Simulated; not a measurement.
# LaTe: response to strain, part 2 of 2

LaTe is deformed so: zz strain of -1 %. What stress and forces result, by LAPW, PAW and all-electron datasets made for the crystal?

DFT LDA; a database cell (COD). «Crystal datasets» are all-electron PAW datasets made for this crystal. The steps go on from the part before.

## Step 5: All-electron PAW on datasets made for the crystal

The input, input.yaml:

```yaml
crystal:
  lattice:
    - [0.0, 3.211, 3.17889]
    - [3.211, 0.0, 3.17889]
    - [3.211, 3.211, 0.0]
  atoms:
    - { symbol: La, position: [0.0, 0.0, 0.0] }
    - { symbol: Te, position: [0.5, 0.5, 0.5] }
kpoints:
  mp_grid: { grid: [10, 10, 10] }
scf:
  occupations: { method: fermi_dirac, width: 0.08 }
hamiltonian:
  xc: lda
  pseudopotentials: { kind: all_electron, datasets: crystal }
output:
  forces: true
  stress: true
  eigenvalues: true
  efg: { contact_densities: true }
```

Run with:

```bash
dft run input.yaml --threads 1 --pin off --max-ram 3072MiB --backend cpu --events-out ev --progress --plain --runs-dir out
```

The program printed:

```text
hamiltonian.pseudopotentials.datasets: crystal makes datasets for this crystal and solves the spheres of its atoms anew in each pass: cutoff 260.0 eV, the density's 1040.0 eV; for an error of 0.50 meV an atom under PBE, 1.0 meV for the cell; an energy difference from a run of another recipe may be off by several times the error for the cell, under r2SCAN by more, where some 0.1 meV an atom stays at smaller errors; Te in spheres of 1.376 Å, 16 of its electrons in bands; La in spheres of 1.376 Å, 11 of its electrons in bands
band count auto-derived: 27 (N_el = 27.0; filled up to band 14; 18 by the electrons, moments and atoms)
Te, La: output.efg is read without spin–orbit coupling, which moves field gradients at and beside such atoms by some per cent and up to a factor of two; PAW files take it under magnetization.noncollinear and magnetization.spin_orbit
Engine: dft
Pseudopotentials: kind: all_electron
Pseudopotential: La, paw, valence charge 11, recommended cutoff 260 eV (normal), Koelling and Harmon's equation, gaussian nucleus
Pseudopotential: Te, paw, valence charge 16, recommended cutoff 260 eV (normal), Koelling and Harmon's equation, gaussian nucleus
Functional definition: SPW92
  exchange = slater_x
  correlation = pw_c
Crystal: 2 atoms, lattice volume = 65.552 Å³
Basis set: ecut = 260 eV, 609 PW (Γ)
Bands: 27, of which v1, the nominal top of the filled ones, is band 14 counted from 1 (13 counted from 0)
Symmetry: 16 space group operations
Space group: I4/mmm (ITA 139), of the structure as read, at distance tolerance 4.0e-5 Å
k-points: 102 of 1000
Non-local potential: La, projectors of the file, l = 0: 2, l = 1: 2, l = 2: 1, l = 3: 2
Non-local potential: Te, projectors of the file, l = 0: 1, l = 1: 1, l = 2: 2
PAW form: soft (Blöchl's): semilocal exchange-correlation on the pseudo side does not see the compensation charge
PAW one-centre angular grid: La, 590 points (default); XC on its mesh's 1849 points in the sphere
PAW one-centre angular grid: Te, 590 points (default); XC on its mesh's 1857 points in the sphere
Initial density: superposition of atomic densities (neutral atoms: chi_scale 0, normalization atom)
Initial wavefunctions: pseudopotential atomic-orbital guess
Functional: x = slater, c = lda
iter 1 solved again at ethr=7.07e-4 eV; its pass at ethr=1.00e-1 eV (dr2=1.91e-1 eV) is discarded
SCF iter   1: F=—  HF=-415669.527714 eV  |F-HF|=—  |Δ(HF+E_count)|=         —  Δρ=1.51e-2  dr2=1.97e-1  ethr=7.07e-4  ⟨swp⟩=4.5  Hψ=17153  notcnv=0
preconditioner: auto → Kerker (q_TF=auto, 2.353 Å⁻¹)  [metal: Δε(μ)=0.013 eV  Ē_g=12.271 eV  σ=0.080 eV  W_gap=0.04  n_scr=14 (ndim 8)  ℏωp=17.8 eV  f_vac=0.000  D(μ)=1.76/eV (n_scr^D=14)]
SCF iter   2: F=—  HF=-415669.470121 eV  |F-HF|=—  |Δ(HF+E_count)|=   5.76e-2  Δρ=8.16e-3  dr2=6.11e-2  ethr=7.07e-4  ⟨swp⟩=3.0  Hψ=5739  notcnv=0  defer=2
SCF iter   3: F=—  HF=-415669.449115 eV  |F-HF|=—  |Δ(HF+E_count)|=   2.10e-2  Δρ=3.30e-3  dr2=9.77e-3  ethr=2.26e-4  ⟨swp⟩=2.4  Hψ=6911  notcnv=0  defer=4
SCF iter   4: F=—  HF=-415669.448584 eV  |F-HF|=—  |Δ(HF+E_count)|=   5.31e-4  Δρ=1.07e-3  dr2=1.12e-3  ethr=3.62e-5  ⟨swp⟩=2.4  Hψ=4726  notcnv=0  defer=3
SCF iter   5: F=—  HF=-415669.448496 eV  |F-HF|=—  |Δ(HF+E_count)|=   8.84e-5  Δρ=5.12e-4  dr2=2.99e-4  ethr=4.14e-6  ⟨swp⟩=2.2  Hψ=5882  notcnv=0  defer=3
iter 6 solved again at ethr=6.96e-8 eV; its pass at ethr=1.11e-6 eV (dr2=1.88e-5 eV) is discarded
SCF iter   6: F=—  HF=-415669.448479 eV  |F-HF|=—  |Δ(HF+E_count)|=   1.62e-5  Δρ=1.46e-4  dr2=1.89e-5  ethr=6.96e-8  ⟨swp⟩=2.9  Hψ=8760  notcnv=0  defer=1
SCF iter   7: F=—  HF=-415669.448474 eV  |F-HF|=—  |Δ(HF+E_count)|=   5.06e-6  Δρ=5.46e-5  dr2=2.31e-6  ethr=6.96e-8  ⟨swp⟩=2.0  Hψ=4220  notcnv=0  defer=1
SCF iter   8: F=—  HF=-415669.448474 eV  |F-HF|=—  |Δ(HF+E_count)|=   1.74e-7  Δρ=2.30e-5  dr2=4.25e-7  ethr=8.57e-9  ⟨swp⟩=3.0  Hψ=4666  notcnv=0  defer=1
SCF iter   9: F=-415669.448474 eV  HF=-415669.448474 eV  |F-HF|=8.91e-9  |Δ(HF+E_count)|=   1.39e-7  Δρ=5.12e-6  dr2=1.55e-8  ethr=1.57e-9  ⟨swp⟩=3.2  Hψ=5050  notcnv=0
SCF 1 converged in 9 iterations: F = -415669.448476 eV  dr2 = 1.55e-8
  Residual-converged pass: ⟨swp⟩=4.1  Hψ=6118  notcnv=0  max |occ|·‖R‖ = 5.1e-6 eV (tolerance 5.3e-6 eV)  dr2=1.55e-8  dr2_onsite=1.66e-8  max |Δocc| = 6.7e-9
SCF converged after 9 iterations
Free energy (F): -415669.448476 eV
Harris-Foulkes:  -415669.448476 eV  (|F-HF|=8.91e-9)
Internal energy: -415669.416710 eV  (E = F + TS)
E sigma→0 (E₀):  -415669.432593 eV
Entropy (-TS):   -0.031766 eV (-15.883 meV/atom)
Past the cutoff: the bands carry plane waves up to 1.75 times it, of which those up to 1.5 times it add -0.000120 eV an atom, each by itself; the spheres take 0.000297 eV an atom off the energy for waves past 1.75 times it
By the cutoff:   a pressure is off by up to 0.006 GPa (1.2 times the spheres' own share and the shells' term, over an atom's volume, and 0.004 GPa: a bound that held against runs at twice the plane waves)
Past the cutoffs: a stress includes 0.0004 GPa for waves and charges beyond them, in addition to the slope of what the spheres take
In the spheres:  the bands' charges fall short by 6.2e-7 e at most (sound up to 1e-3)
Fermi energy:    14.220723 eV
--- Per-component energies (eV) ---
  The terms above E_closure are by the made datasets' own strengths, without shells solved beside the bands.
--- Forces (eV/Å), atoms counted from 1 ---
  atom   1  La     0.00000000     0.00000000    -0.00000000
  atom   2  Te    -0.00000000     0.00000000     0.00000000
  max |Σ_I F_I| component: 1.26e-29 eV/Å
--- Stress (GPa, compression-positive) ---
       -2.030090       0.000000       0.000000
        0.000000      -2.030090       0.000000
        0.000000       0.000000      -0.600035
  P = ⅓ Tr σ = -1.5534 GPa (-15.534 kbar)
--- PAW observables at the nuclei: V_zz in 10²¹ V/m², potentials from the cell's mean, atoms counted from 1 ---
  atom   1  La V_zz =    -1.523232   η = 0.0000   by run symmetry: allowed
            electrostatic potential = -9871.546654 V   contact ρ = 2237931.328436 e/Å³
  atom   2  Te V_zz =    -1.594624   η = 0.0000   by run symmetry: allowed
            electrostatic potential = -8646.402998 V   contact ρ = 1462733.394892 e/Å³
--- Band table (eV; the first three rows and the last of 102) ---
  k-point 0: bands = ["-23.0783", "-23.0774", "-23.0544", "-23.0527", "-23.0527", "-19.1638", "-2.7844", "-2.7756", "-2.7756", "1.8003", "11.9179", "11.9179", "11.9533", "14.1774", "14.1774", "14.2520", "14.8786", "14.9195", "15.2346", "15.6810", "15.6810", "15.6858", "15.8207", "16.1553"]
  k-point 1: bands = ["-23.0783", "-23.0774", "-23.0544", "-23.0526", "-23.0526", "-19.1614", "-2.8368", "-2.7817", "-2.7771", "1.9096", "11.4701", "11.6637", "11.6848", "14.2166", "14.3061", "14.3556", "15.1085", "15.1450", "15.3395", "15.6837", "15.6984", "15.7025", "15.9569", "16.3314"]
  k-point 2: bands = ["-23.0784", "-23.0775", "-23.0543", "-23.0525", "-23.0525", "-19.1552", "-2.9789", "-2.7838", "-2.7810", "2.1941", "10.5828", "11.1651", "11.1776", "14.2833", "14.6249", "14.6573", "15.3976", "15.4160", "15.5029", "15.6874", "15.7611", "15.7668", "16.0706", "17.0242"]
  k-point 101: bands = ["-23.0813", "-23.0778", "-23.0547", "-23.0515", "-23.0515", "-19.1242", "-3.1008", "-2.9057", "-2.9057", "2.1468", "10.6600", "11.5159", "11.5159", "12.5860", "15.4254", "15.4333", "15.5192", "15.5192", "15.6538", "15.9201", "15.9201", "15.9524", "17.2560", "17.3937"]
```

Run time: 29 s. Hardware: 1 thread of Arm Neoverse V1, shared host; peak memory 0.74 GiB.

This run gives: pressure -1.55 GPa; no gap; Vzz La1 -1.52 (η = 0.00), Te2 -1.59 (η = 0.00) (10²¹ V/m²).

## Step 6: Side by side

Stress (GPa, compression positive):

| method | xx | yy | zz | yz | xz | xy |
| --- | --- | --- | --- | --- | --- | --- |
| LAPW | -2.03 | -2.03 | -0.60 | 0.00 | 0.00 | 0.00 |
| PAW | -2.06 | -2.06 | -0.63 | 0.00 | 0.00 | 0.00 |
| crystal datasets | -2.03 | -2.03 | -0.60 | 0.00 | 0.00 | 0.00 |

| method | pressure (GPa) | Vzz La1 (10²¹ V/m²) | Vzz Te2 (10²¹ V/m²) | SCF cycles, all passes |
| --- | --- | --- | --- | --- |
| LAPW | -1.55 | – | – | 9 |
| PAW | -1.58 | -1.48 | -1.60 | 6 |
| crystal datasets | -1.55 | -1.52 | -1.59 | 9 |

## Step 7: Results

What follows sums up all 2 parts.

```
                                 quantity                                              value
                                 pressure  LAPW -1.55, PAW -1.58, crystal datasets -1.55 GPa
largest shear or deviatoric stress (LAPW)                                           0.95 GPa
```

What this shows: The largest part of the stress beyond the pressure is 0.95 GPa in size, in the zz component; the atoms are carried along and not relaxed. No run of the undeformed cell stands beside it, so the pressure holds what the given cell had before the change. PAW: stress within 0.03 GPa of LAPW. Crystal datasets: stress within 0.01 GPa of LAPW. Spin-orbit coupling is left out, though the cell holds La; in elements this heavy it can shift bands and gaps by tenths of an eV.
